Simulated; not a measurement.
# Ba2ZrS4: a relaxation

The task: find the equilibrium cell of Ba2ZrS4.

Computed with an electronic-structure code (DFT PBEsol, scalar-relativistic, plane waves, PAW, unless a step's input says otherwise).

## (1) The system as given

It takes space group I4/mmm (No. 139, tetragonal). The conventional cell has a = 4.989 Å, b = 4.989 Å, c = 15.881 Å, α = 90.00°, β = 90.00°, γ = 90.00°. Around Ba (site symmetry 4mm) lie 9 S at 3.10 to 3.54 Å. Zr (site symmetry 4/mmm) is surrounded by 6 S at 2.49 to 2.58 Å. S (site symmetry mmm) is surrounded by 2 Zr at 2.49 Å and 4 Ba at 3.36 Å. S (site symmetry 4mm) is surrounded by 1 Zr at 2.58 Å and 5 Ba at 3.10 to 3.54 Å.

Coordinates:

```
Ba Zr S
1.0
    -2.49460    2.49460    7.94037
     2.49460   -2.49460    7.94037
     2.49460    2.49460   -7.94037
Ba Zr S
2 1 4
Direct
  0.64184 0.64184 0.00000
  0.35816 0.35816 0.00000
  0.00000 0.00000 0.00000
  0.50000 0.00000 0.50000
  0.00000 0.50000 0.50000
  0.83734 0.83734 0.00000
  0.16266 0.16266 0.00000
```

The structure comes from the Materials Project (structure only).

## (2) A first look at the start

input.yaml

```yaml
crystal:
  lattice:
    - [-2.4945997684, 2.4945997684, 7.9403742526]
    - [2.4945997684, -2.4945997684, 7.9403742526]
    - [2.4945997684, 2.4945997684, -7.9403742526]
  atoms:
    - { symbol: Ba, position: [0.64183905, 0.64183905, 0.0] }
    - { symbol: Ba, position: [0.35816095, 0.35816095, 0.0] }
    - { symbol: Zr, position: [0.0, 0.0, 0.0] }
    - { symbol: S, position: [0.5, 0.0, 0.5] }
    - { symbol: S, position: [0.0, 0.5, 0.5] }
    - { symbol: S, position: [0.83734027, 0.83734027, 0.0] }
    - { symbol: S, position: [0.16265973, 0.16265973, 0.0] }
basis:
  ecutwfc: 420
kpoints:
  mp_grid: { grid: [6, 6, 6] }
hamiltonian:
  xc: pbesol
scf:
  occupations: { method: gaussian, width: 0.1 }
output:
  forces: true
  stress: true
  eigenvalues: true
```

The run is started by

```bash
> dft run input.yaml --threads 4 --pin off --max-ram 9216MiB --backend cpu --events-out ev --progress --plain --runs-dir out
```

What it wrote, cut to the lines that bear on the results:

```text
Warning: RAYON_NUM_THREADS=4 ignored (pool sized by the plan → 4); use --threads N
[...]
Pseudopotentials: kind: paw
Pseudopotential: Ba, paw, valence charge 10, recommended cutoff 420 eV (normal), Ba.paw
Pseudopotential: Zr, paw, valence charge 12, recommended cutoff 420 eV (normal), Zr.paw
Pseudopotential: S, paw, valence charge 6, recommended cutoff 420 eV (normal), S.paw
Functional definition: PBEsol
[...]
Crystal: 7 atoms, lattice volume = 197.653 Å³
Basis set: ecut = 420 eV, 3879 PW (Γ), FFT grids on a1+a3, a2+a3, a3, exchange–correlation on 72×72×120 points (8 copies of the dense FFT grid, shifted against one another)
Bands: 35, of which v1, the nominal top of the filled ones, is band 28 counted from 1 (27 counted from 0)
Symmetry: 16 space group operations
Space group: I4/mmm (ITA 139), of the structure as read, at distance tolerance 5.8e-5 Å
k-points: 30 of 216
[...]
SCF iter   1: F=—  HF=-19407.191000 eV  |F-HF|=—  |Δ(HF+E_count)|=         —  Δρ=4.19e-3  dr2=6.29e-2  ethr=1.77e-3  ⟨swp⟩=9.1  Hψ=5733  notcnv=0
[...]
SCF iter   7: F=-19407.175623 eV  HF=-19407.175623 eV  |F-HF|=4.08e-8  |Δ(HF+E_count)|=   5.75e-7  Δρ=4.87e-6  dr2=8.67e-8  ethr=1.79e-10  ⟨swp⟩=8.6  Hψ=5556  notcnv=0
[...]
SCF converged after 7 iterations
Free energy (F): -19407.175623 eV
[...]
E sigma→0 (E₀):  -19407.175623 eV
Entropy (-TS):   -0.000001 eV (-0.000 meV/atom)
Fermi energy:    6.810733 eV
[...]
--- Forces (eV/Å), atoms counted from 1 ---
  atom   1  Ba    -0.00000000     0.00000000    -0.06690059
  atom   2  Ba     0.00000000     0.00000000     0.06690059
  atom   3  Zr    -0.00000000     0.00000000     0.00000000
  atom   4  S     -0.00000000     0.00000000     0.00000000
  atom   5  S     -0.00000000    -0.00000000    -0.00000000
  atom   6  S     -0.00000000     0.00000000     0.03276356
  atom   7  S      0.00000000    -0.00000000    -0.03276356
[...]
--- Stress (GPa, compression-positive) ---
       -2.403665      -0.000000       0.000000
       -0.000000      -2.403665      -0.000000
        0.000000      -0.000000      -2.805330
  P = ⅓ Tr σ = -2.5376 GPa (-25.376 kbar)
--- Band table (eV; the first three rows and the last of 30) ---
[...]
```

Wall time 3.1 s (4 threads of Arm Neoverse V2, shared host); peak memory 0.62 GiB.

The probe gives pressure -2.5 GPa, largest force 0.07 eV/Å, gap on this mesh 0.56 eV. By this gap the next run takes a mesh of 10×10×10 and a smearing of 0.02 eV.

## (3) The relaxation

input.yaml, as its differences from that of step 2:

```diff
@@ -16,3 +16,3 @@
 kpoints:
-  mp_grid: { grid: [6, 6, 6] }
+  mp_grid: { grid: [10, 10, 10] }
 hamiltonian:
@@ -20,3 +20,3 @@
 scf:
-  occupations: { method: gaussian, width: 0.1 }
+  occupations: { method: gaussian, width: 0.02 }
 output:
@@ -25 +25,6 @@
   eigenvalues: true
+relax:
+  adjacent_minimum: "off"
+  f_tol: 0.005
+  max_steps: 80
+  cell: { stress_tol: 0.05 }
```

The run is started by

```bash
> dft run input.yaml --threads 4 --pin off --max-ram 9216MiB --backend cpu --events-out ev --progress --plain --runs-dir out
```

What it wrote:

```text
Warning: RAYON_NUM_THREADS=4 ignored (pool sized by the plan → 4); use --threads N
basis.fft_grid_basis auto: the FFT boxes are laid along the combinations [[1, 0, 1], [0, 1, 1], [0, 0, 1]] of the cell's own vectors, 4.989, 4.989 and 8.689 Å long. The dense box has 36×36×60 points. Along the cell's own vectors, as sized, it would have 60×60×60, 2.78 times as many. Of the 16 symmetry operations that the crystal satisfies within crystal.symmetry.tolerance (time reversal apart; of a slab, those that keep its plane) the dense box along the cell's own vectors carries 16, and the one as laid loses 12 of those. basis.fft_grid_basis: typed keeps the cell's own vectors: state it where this run's energies or levels are differenced outside the engine with another run's, or held beside a run that keeps those vectors.
Engine: dft, aarch64-unknown-linux-gnu
[... 5 set-up lines as earlier in the session ...]
  exchange = pbesol_x
  correlation = pbesol_c
Crystal: 7 atoms, lattice volume = 197.653 Å³
Basis set: ecut = 420 eV, 3879 PW (Γ), FFT grids on a1+a3, a2+a3, a3, exchange–correlation on 72×72×120 points (8 copies of the dense FFT grid, shifted against one another)
Bands: 35, of which v1, the nominal top of the filled ones, is band 28 counted from 1 (27 counted from 0)
[... 2 set-up lines as earlier in the session ...]
k-points: 102 of 1000
Non-local potential: Ba, projectors of the file, l = 0: 3, l = 1: 2, l = 2: 2, l = 3: 2
Non-local potential: Zr, projectors of the file, l = 0: 3, l = 1: 2, l = 2: 2, l = 3: 2
Non-local potential: S, projectors of the file, l = 0: 2, l = 1: 2, l = 2: 2
PAW form: soft (Blöchl's): semilocal exchange-correlation on the pseudo side does not see the compensation charge
PAW frozen core: Ba, regenerated for the run's functional, and the local potential with it (the file was generated under x = pbe(κ = 0.804, μ = 0.2195149727645171), c = pbe(β = 0.06672455060314922))
PAW frozen core: Zr, regenerated for the run's functional, and the local potential with it (the file was generated under x = pbe(κ = 0.804, μ = 0.2195149727645171), c = pbe(β = 0.06672455060314922))
PAW frozen core: S, regenerated for the run's functional, and the local potential with it (the file was generated under x = pbe(κ = 0.804, μ = 0.2195149727645171), c = pbe(β = 0.06672455060314922))
PAW one-centre angular grid: Ba, 194 points (default); XC on 64 Gauss nodes
PAW one-centre angular grid: Zr, 590 points (default); XC on 64 Gauss nodes
PAW one-centre angular grid: S, 110 points (default); XC on 64 Gauss nodes
Initial density: superposition of atomic densities (neutral atoms: chi_scale 0, normalization atom), corrected by the library's trained network
Initial wavefunctions: pseudopotential atomic-orbital guess
Functional: x = pbesol(κ = 0.804, μ = 0.12345679012345678), c = pbesol(β = 0.046)
SCF iter   1: F=—  HF=-19407.192212 eV  |F-HF|=—  |Δ(HF+E_count)|=         —  Δρ=4.20e-3  dr2=6.31e-2  ethr=1.77e-3  ⟨swp⟩=10.2  Hψ=20229  notcnv=0  defer=2
preconditioner: auto → Resta (q_TF=auto, 2.211 Å⁻¹)  ε∞=4.3  [insulator: Δε(μ)=0.479 eV  Ē_g=9.713 eV  σ=0.020 eV  W_gap=1.00  n_scr=32 (ndim 8)  ℏωp=17.5 eV  f_vac=0.020  D(μ)=0.00/eV (n_scr^D=0)  ε∞_Penn≈4.3]
SCF iter   2: F=—  HF=-19407.177944 eV  |F-HF|=—  |Δ(HF+E_count)|=   1.43e-2  Δρ=1.52e-3  dr2=8.67e-3  ethr=1.13e-4  ⟨swp⟩=2.6  Hψ=6193  notcnv=0  defer=237
SCF iter   3: F=—  HF=-19407.176590 eV  |F-HF|=—  |Δ(HF+E_count)|=   1.35e-3  Δρ=6.27e-4  dr2=9.59e-4  ethr=1.55e-5  ⟨swp⟩=2.4  Hψ=5043  notcnv=0  defer=237
SCF iter   4: F=—  HF=-19407.176654 eV  |F-HF|=—  |Δ(HF+E_count)|=   6.38e-5  Δρ=2.17e-4  dr2=8.91e-5  ethr=1.71e-6  ⟨swp⟩=2.0  Hψ=5968  notcnv=0  defer=237
SCF iter   5: F=—  HF=-19407.176879 eV  |F-HF|=—  |Δ(HF+E_count)|=   2.25e-4  Δρ=3.59e-5  dr2=5.51e-6  ethr=1.59e-7  ⟨swp⟩=2.4  Hψ=5257  notcnv=0  defer=237
SCF iter   6: F=—  HF=-19407.176883 eV  |F-HF|=—  |Δ(HF+E_count)|=   4.37e-6  Δρ=1.55e-5  dr2=9.79e-7  ethr=9.83e-9  ⟨swp⟩=2.0  Hψ=4847  notcnv=0  defer=237
SCF iter   7: F=—  HF=-19407.176883 eV  |F-HF|=—  |Δ(HF+E_count)|=   5.32e-7  Δρ=5.17e-6  dr2=1.00e-7  ethr=1.79e-10  ⟨swp⟩=10.1  Hψ=19741  notcnv=0
SCF iter   8: F=-19407.176884 eV  HF=-19407.176884 eV  |F-HF|=3.40e-9  |Δ(HF+E_count)|=   5.89e-8  Δρ=1.27e-6  dr2=4.61e-9  ethr=1.79e-10  ⟨swp⟩=4.2  Hψ=11767  notcnv=0
SCF 1 converged in 8 iterations: F = -19407.176884 eV  dr2 = 4.61e-9
relax step   1: F+E_penalty+E_count = -19407.17688355 eV  Δ(F+E_penalty+E_count) = +0.000e0 eV  max|allowed force component| = 6.653e-2 eV/Å  Δτ_max = 0.0000 Å  P = -2.541 GPa  Ω = 197.653 Å³  (8 SCF iters, dr2 threshold 1.00e-7 eV, accepted)
Crystal: 7 atoms, lattice volume = 185.924 Å³
Basis set: ecut = 420 eV, 3637 PW (Γ), FFT grids on a1+a3, a2+a3, a3, exchange–correlation on 72×72×120 points (8 copies of the dense FFT grid, shifted against one another)
Initial density: handed on by an earlier stage of this run
Initial wavefunctions: those handed on with the density
iter 1 solved again at ethr=3.04e-5 eV; its pass at ethr=3.10e-3 eV (dr2=1.70e-2 eV) is discarded
SCF iter   1: F=—  HF=-19407.245480 eV  |F-HF|=—  |Δ(HF+E_count)|=         —  Δρ=2.42e-3  dr2=1.77e-2  ethr=3.04e-5  ⟨swp⟩=2.8  Hψ=23684  notcnv=0
preconditioner: auto → Resta (q_TF=auto, 2.234 Å⁻¹)  ε∞=4.3  [insulator: Δε(μ)=0.349 eV  Ē_g=9.870 eV  σ=0.020 eV  W_gap=1.00  n_scr=32 (ndim 8)  ℏωp=18.1 eV  f_vac=0.007  D(μ)=0.00/eV (n_scr^D=0)  ε∞_Penn≈4.3]
SCF iter   2: F=—  HF=-19407.241659 eV  |F-HF|=—  |Δ(HF+E_count)|=   3.82e-3  Δρ=1.24e-3  dr2=3.90e-3  ethr=3.04e-5  ⟨swp⟩=3.0  Hψ=5367  notcnv=0
SCF iter   3: F=—  HF=-19407.240865 eV  |F-HF|=—  |Δ(HF+E_count)|=   7.94e-4  Δρ=4.66e-4  dr2=7.15e-4  ethr=6.96e-6  ⟨swp⟩=2.4  Hψ=5541  notcnv=0
SCF iter   4: F=—  HF=-19407.240830 eV  |F-HF|=—  |Δ(HF+E_count)|=   3.52e-5  Δρ=1.27e-4  dr2=4.02e-5  ethr=1.28e-6  ⟨swp⟩=2.5  Hψ=6194  notcnv=0
SCF iter   5: F=—  HF=-19407.241008 eV  |F-HF|=—  |Δ(HF+E_count)|=   1.78e-4  Δρ=4.59e-5  dr2=7.14e-6  ethr=7.17e-8  ⟨swp⟩=2.0  Hψ=5877  notcnv=0
SCF iter   6: F=-19407.241010 eV  HF=-19407.241009 eV  |F-HF|=4.42e-7  |Δ(HF+E_count)|=   1.75e-6  Δρ=1.22e-5  dr2=4.89e-7  ethr=1.25e-9  ⟨swp⟩=6.0  Hψ=17528  notcnv=0
SCF 2 converged in 6 iterations: F = -19407.241010 eV  dr2 = 4.89e-7
relax step   2: F+E_penalty+E_count = -19407.24100970 eV  Δ(F+E_penalty+E_count) = -6.413e-2 eV  max|allowed force component| = 4.348e-2 eV/Å  Δτ_max = 0.0366 Å  P = +0.988 GPa  Ω = 185.924 Å³  energy of the carried Pulay correction = +5.239e-4 eV  (6 SCF iters, dr2 threshold 7.00e-7 eV, accepted)
Crystal: 7 atoms, lattice volume = 189.146 Å³
Basis set: ecut = 420 eV, 3727 PW (Γ), FFT grids on a1+a3, a2+a3, a3, exchange–correlation on 72×72×120 points (8 copies of the dense FFT grid, shifted against one another)
iter 1 solved again at ethr=2.65e-6 eV; its pass at ethr=3.10e-3 eV (dr2=1.48e-3 eV) is discarded
SCF iter   1: F=—  HF=-19407.250684 eV  |F-HF|=—  |Δ(HF+E_count)|=         —  Δρ=7.06e-4  dr2=1.46e-3  ethr=2.65e-6  ⟨swp⟩=2.5  Hψ=19792  notcnv=0
preconditioner: auto → Resta (q_TF=auto, 2.227 Å⁻¹)  ε∞=4.3  [insulator: Δε(μ)=0.490 eV  Ē_g=9.852 eV  σ=0.020 eV  W_gap=1.00  n_scr=32 (ndim 8)  ℏωp=17.9 eV  f_vac=0.014  D(μ)=0.00/eV (n_scr^D=0)  ε∞_Penn≈4.3]
SCF iter   2: F=—  HF=-19407.250370 eV  |F-HF|=—  |Δ(HF+E_count)|=   3.14e-4  Δρ=3.73e-4  dr2=3.56e-4  ethr=2.60e-6  ⟨swp⟩=2.1  Hψ=4364  notcnv=0
SCF iter   3: F=—  HF=-19407.250463 eV  |F-HF|=—  |Δ(HF+E_count)|=   9.23e-5  Δρ=1.30e-4  dr2=5.78e-5  ethr=6.36e-7  ⟨swp⟩=2.6  Hψ=6426  notcnv=0
SCF iter   4: F=—  HF=-19407.250459 eV  |F-HF|=—  |Δ(HF+E_count)|=   3.88e-6  Δρ=3.63e-5  dr2=3.23e-6  ethr=1.03e-7  ⟨swp⟩=2.7  Hψ=6520  notcnv=0
SCF iter   5: F=-19407.250460 eV  HF=-19407.250460 eV  |F-HF|=1.34e-8  |Δ(HF+E_count)|=   1.56e-6  Δρ=1.21e-5  dr2=5.19e-7  ethr=1.25e-9  ⟨swp⟩=7.6  Hψ=17893  notcnv=0
SCF 3 converged in 5 iterations: F = -19407.250460 eV  dr2 = 5.19e-7
relax step   3: F+E_penalty+E_count = -19407.25046033 eV  Δ(F+E_penalty+E_count) = -9.451e-3 eV  max|allowed force component| = 9.870e-3 eV/Å  Δτ_max = 0.0140 Å  P = -0.063 GPa  Ω = 189.146 Å³  energy of the carried Pulay correction = +3.768e-4 eV  (5 SCF iters, dr2 threshold 7.00e-7 eV, accepted)
Crystal: 7 atoms, lattice volume = 188.939 Å³
iter 1 solved again at ethr=6.58e-8 eV; its pass at ethr=3.10e-3 eV (dr2=3.68e-5 eV) is discarded
SCF iter   1: F=—  HF=-19407.250408 eV  |F-HF|=—  |Δ(HF+E_count)|=         —  Δρ=1.05e-4  dr2=4.47e-5  ethr=6.58e-8  ⟨swp⟩=2.3  Hψ=18725  notcnv=0
preconditioner: auto → Resta (q_TF=auto, 2.228 Å⁻¹)  ε∞=4.3  [insulator: Δε(μ)=0.460 eV  Ē_g=9.850 eV  σ=0.020 eV  W_gap=1.00  n_scr=32 (ndim 8)  ℏωp=17.9 eV  f_vac=0.013  D(μ)=0.00/eV (n_scr^D=0)  ε∞_Penn≈4.3]
SCF iter   2: F=—  HF=-19407.250431 eV  |F-HF|=—  |Δ(HF+E_count)|=   2.32e-5  Δρ=4.86e-5  dr2=7.38e-6  ethr=6.58e-8  ⟨swp⟩=2.4  Hψ=5635  notcnv=0
SCF iter   3: F=—  HF=-19407.250557 eV  |F-HF|=—  |Δ(HF+E_count)|=   1.26e-4  Δρ=1.48e-5  dr2=7.24e-7  ethr=1.32e-8  ⟨swp⟩=2.2  Hψ=5674  notcnv=0
SCF iter   4: F=—  HF=-19407.250557 eV  |F-HF|=—  |Δ(HF+E_count)|=   1.04e-7  Δρ=4.61e-6  dr2=6.54e-8  ethr=1.29e-9  ⟨swp⟩=2.5  Hψ=6151  notcnv=0
SCF iter   5: F=-19407.250557 eV  HF=-19407.250557 eV  |F-HF|=1.35e-9  |Δ(HF+E_count)|=   3.67e-9  Δρ=1.52e-6  dr2=6.29e-9  ethr=4.45e-11  ⟨swp⟩=6.2  Hψ=15055  notcnv=0
SCF 4 converged in 5 iterations: F = -19407.250557 eV  dr2 = 6.29e-9
relax step   4: F+E_penalty+E_count = -19407.25055715 eV  Δ(F+E_penalty+E_count) = -9.682e-5 eV  max|allowed force component| = 4.597e-3 eV/Å  Δτ_max = 0.0023 Å  P = -0.007 GPa  Ω = 188.939 Å³  energy of the carried Pulay correction = +3.862e-4 eV  (5 SCF iters, dr2 threshold 2.49e-8 eV, accepted)
Initial wavefunctions: pseudopotential atomic-orbital guess (no wavefunctions were taken with the density)
iter 1 solved again at ethr=7.09e-7 eV; its pass at ethr=3.10e-3 eV (dr2=3.97e-4 eV) is discarded
SCF iter   1: F=—  HF=-19407.250041 eV  |F-HF|=—  |Δ(HF+E_count)|=         —  Δρ=2.03e-5  dr2=8.58e-8  ethr=7.09e-7  ⟨swp⟩=3.0  Hψ=30421  notcnv=0
eigensolver tolerance schedule: the retry pair's looser diagonalisation over-reported the residual by 4624.95 of it (diagonalisation noise at an unbounded share of the residual, at the tolerance the schedule requests for it); recorded, not acted on — ethr = c·dr2/N_el stays at c = 1.0e-1
preconditioner: auto → Resta (q_TF=auto, 2.228 Å⁻¹)  ε∞=4.3  [insulator: Δε(μ)=0.462 eV  Ē_g=9.849 eV  σ=0.020 eV  W_gap=1.00  n_scr=32 (ndim 8)  ℏωp=17.9 eV  f_vac=0.013  D(μ)=0.00/eV (n_scr^D=0)  ε∞_Penn≈4.3]
SCF iter   2: F=—  HF=-19407.250203 eV  |F-HF|=—  |Δ(HF+E_count)|=   1.62e-4  Δρ=1.07e-5  dr2=2.37e-8  ethr=1.53e-10  ⟨swp⟩=3.0  Hψ=7188  notcnv=0
SCF iter   3: F=—  HF=-19407.250203 eV  |F-HF|=—  |Δ(HF+E_count)|=   7.27e-8  Δρ=5.38e-7  dr2=5.12e-10  ethr=4.23e-11  ⟨swp⟩=2.0  Hψ=5836  notcnv=0
SCF iter   4: F=—  HF=-19407.250203 eV  |F-HF|=—  |Δ(HF+E_count)|=  2.55e-11  Δρ=1.90e-7  dr2=7.89e-11  ethr=1.00e-12  ⟨swp⟩=6.8  Hψ=15988  notcnv=0
SCF iter   5: F=-19407.250203 eV  HF=-19407.250203 eV  |F-HF|=1.09e-11  |Δ(HF+E_count)|=  1.82e-11  Δρ=7.30e-8  dr2=2.35e-11  ethr=1.00e-12  ⟨swp⟩=4.0  Hψ=12530  notcnv=0
SCF 5 converged in 5 iterations: F = -19407.250203 eV  dr2 = 2.35e-11
relax step   5: F+E_penalty+E_count = -19407.25020265 eV  Δ(F+E_penalty+E_count) = +3.545e-4 eV  max|allowed force component| = 4.462e-3 eV/Å  Δτ_max = 0.0000 Å  P = -0.008 GPa  Ω = 188.939 Å³  stress off target by 3.28e-2 GPa  SCF on the basis re-selected at this cell (its energy is not comparable with the rows above)  (5 SCF iters)
basis re-selected at this cell: Δ(F+E_penalty+E_count) = +3.545e-4 eV, ΔP = -0.001 GPa vs the last step (what re-selecting the basis moved, of the pressure what is left beyond the Pulay correction that the steps carried, after the strain that the cell walked since its last selection, with what the two solves' SCF thresholds leave and, on support functions, any second-order correction that the steps lacked; it is no measure of the basis error at this ecutwfc). This SCF's stress stands 3.28e-2 GPa from its target on what of the cell is left free (relax.cell.stress_tol is 5.00e-2 GPa) and its largest allowed force component is 4.46e-3 eV/Å (relax.f_tol is 5.00e-3 eV/Å): within both
SCF converged after 5 iterations
Free energy (F): -19407.250203 eV
Harris-Foulkes:  -19407.250203 eV  (|F-HF|=1.09e-11)
Internal energy: -19407.250203 eV  (E = F + TS)
E sigma→0 (E₀):  -19407.250203 eV
Fermi energy:    7.246561 eV
--- Per-component energies (eV) ---
  E_band       = -246.275240
  E_kinetic    = 1101.889002
  E_local      = -2273.522124  (includes V_loc(G=0)·N_el)
  E_nonlocal   = 309.389549
  E_hartree    = 803.490442
  E_xc         = -883.094618
  E_vxc        = -816.734769  (∫ρ·V_xc dr)
  E_paw        = -15516.886706  (= ΣΔE_a)
  E_vpaw       = -174.277896  (= ΣTr[D̂ρ^β])
  E_aug_tail   = 0.000024  (compensation charges beyond the density's cutoff)
  E_ewald      = -2949.232156
  E_core_change = 0.716384  (= ΣΔE_core)
  E_smearing   = -0.000000  (= −TS)
  E_closure    = 0.000000  (closes the sum)
  Σ components = -19407.250203   (vs F -19407.250203, Δ=0.00e0)
--- Forces (eV/Å), atoms counted from 1 ---
  atom   1  Ba     0.00000000    -0.00000000     0.00286289
  atom   2  Ba     0.00000000    -0.00000000    -0.00286289
  atom   3  Zr    -0.00000000     0.00000000     0.00000000
  atom   4  S      0.00000000     0.00000000     0.00000000
  atom   5  S      0.00000000     0.00000000    -0.00000000
  atom   6  S      0.00000000     0.00000000     0.00446167
  atom   7  S     -0.00000000     0.00000000    -0.00446167
  max |Σ_I F_I| component: 2.60e-18 eV/Å
--- Stress (GPa, compression-positive) ---
        0.004375       0.000000       0.000000
        0.000000       0.004375       0.000000
        0.000000       0.000000      -0.032759
  P = ⅓ Tr σ = -0.0080 GPa (-0.080 kbar)
--- Band table (eV; the first three rows and the last of 102) ---
  k-point 0: bands = ["-41.5144", "-19.7047", "-19.7047", "-19.5406", "-19.4952", "-19.4555", "-5.9591", "-4.8147", "-4.7201", "-4.6748", "-4.6748", "-4.6608", "-4.6608", "-4.6155", "-3.3411", "-3.2264", "4.1325", "4.1325", "4.3351", "4.5065", "5.2181", "5.6367", "5.6367", "6.0350", "6.0350", "6.8673", "6.8673", "6.9050", "7.4776", "8.5457", "8.5457", "9.8937", "9.9714", "10.4771", "10.7878"]
  k-point 1: bands = ["-41.5143", "-19.7089", "-19.7074", "-19.5379", "-19.4920", "-19.4578", "-5.8935", "-4.9587", "-4.8806", "-4.8500", "-4.6890", "-4.6483", "-4.4024", "-4.3938", "-3.2845", "-3.2353", "3.8687", "4.1358", "4.1956", "4.5986", "4.9154", "5.4936", "5.6599", "5.9256", "5.9384", "6.4830", "6.7033", "6.9008", "8.0213", "8.5558", "8.7245", "10.2251", "10.3409", "10.7448", "11.0653"]
  k-point 2: bands = ["-41.5141", "-19.7183", "-19.7145", "-19.5313", "-19.4856", "-19.4631", "-5.7182", "-5.1307", "-5.0197", "-4.9661", "-4.7260", "-4.6329", "-4.1686", "-4.1435", "-3.2770", "-3.1941", "3.3969", "3.9755", "4.0141", "4.5225", "4.5660", "4.7289", "5.7162", "5.8361", "5.9309", "6.1870", "6.4871", "6.8646", "8.8213", "8.8631", "9.1891", "10.7862", "11.2072", "11.2943", "11.6217"]
  k-point 101: bands = ["-41.5144", "-19.7047", "-19.7047", "-19.5455", "-19.4838", "-19.4620", "-6.0020", "-5.0086", "-4.7132", "-4.7132", "-4.6212", "-4.6212", "-4.6156", "-4.1574", "-3.5975", "-3.3603", "4.1601", "4.1601", "4.6161", "4.8437", "5.2474", "5.7524", "5.7524", "5.7667", "5.7667", "6.0895", "6.7420", "6.7420", "7.4849", "9.2198", "9.2198", "9.5055", "10.4514", "10.5066", "11.0437"]
--- Relaxed structure (4 steps of the walk, 4 accepted, 1 SCFs on fresh bases) ---
  F+E_penalty+E_count = -19407.25020265 eV   max|allowed force component| = 4.462e-3 eV/Å   (the final SCF, on the basis selected at the relaxed cell)
  cell:  # Å, volume = 188.9386 Å³
    - [-2.462843198559723, 2.462843198559723, 7.787302981945332]
    - [2.462843198559723, -2.462843198559723, 7.787302981945332]
    - [2.462843198559723, 2.462843198559723, -7.787302981945332]
  atoms:
    - { symbol: Ba, position: [0.6409938965329576, 0.6409938965329576, -9.798379440790885e-34] }
    - { symbol: Ba, position: [0.35900610346704237, 0.35900610346704237, -1.0342219902333578e-33] }
    - { symbol: Zr, position: [4.681472778391631e-20, 4.681472778391639e-20, -1.0246112217301132e-34] }
    - { symbol: S, position: [0.5, 4.681472778391559e-20, 0.5] }
    - { symbol: S, position: [4.6814727783916264e-20, 0.5, 0.5] }
    - { symbol: S, position: [0.8357746606363644, 0.8357746606363644, 1.0293641597106493e-33] }
    - { symbol: S, position: [0.16422533936363545, 0.16422533936363545, 9.870903506031095e-34] }
```

It took 49 s on 4 threads of Arm Neoverse V2, shared host; peak memory 0.93 GiB.

Relaxation path:

| step | energy from step 1 (eV/cell) | largest force component (eV/Å) | pressure (GPa) | volume (Å³) |
| --- | --- | --- | --- | --- |
| 1 | 0.0000 | 0.0665 | -2.54 | 197.65 |
| 2 | -0.0641 | 0.0435 | 0.99 | 185.92 |
| 3 | -0.0736 | 0.0099 | -0.06 | 189.15 |
| 4 | -0.0737 | 0.0046 | -0.01 | 188.94 |
| 5 | -0.0733 | 0.0045 | -0.01 | 188.94 |

Step 1 is the start. Step 5 repeats the geometry before it on a plane-wave basis chosen anew for that cell, so its energy need not be comparable with the rows above.

Lengths and angles in the start's conventional setting:

|  | before | after | change |
| --- | --- | --- | --- |
| a (Å) | 4.989 | 4.926 | -1.3 % |
| b (Å) | 4.989 | 4.926 | -1.3 % |
| c (Å) | 15.881 | 15.575 | -1.9 % |
| volume (Å³/atom) | 28.24 | 26.99 | -4.4 % |
| shortest distance (Å) | 2.495 | 2.463 | -1.3 % |
| space group (0.01 Å) | I4/mmm | I4/mmm | same |

Forces and stress were held to the start's 16 operations: a distortion of lower symmetry was not tested.

(Continued in part 2 of 2.)
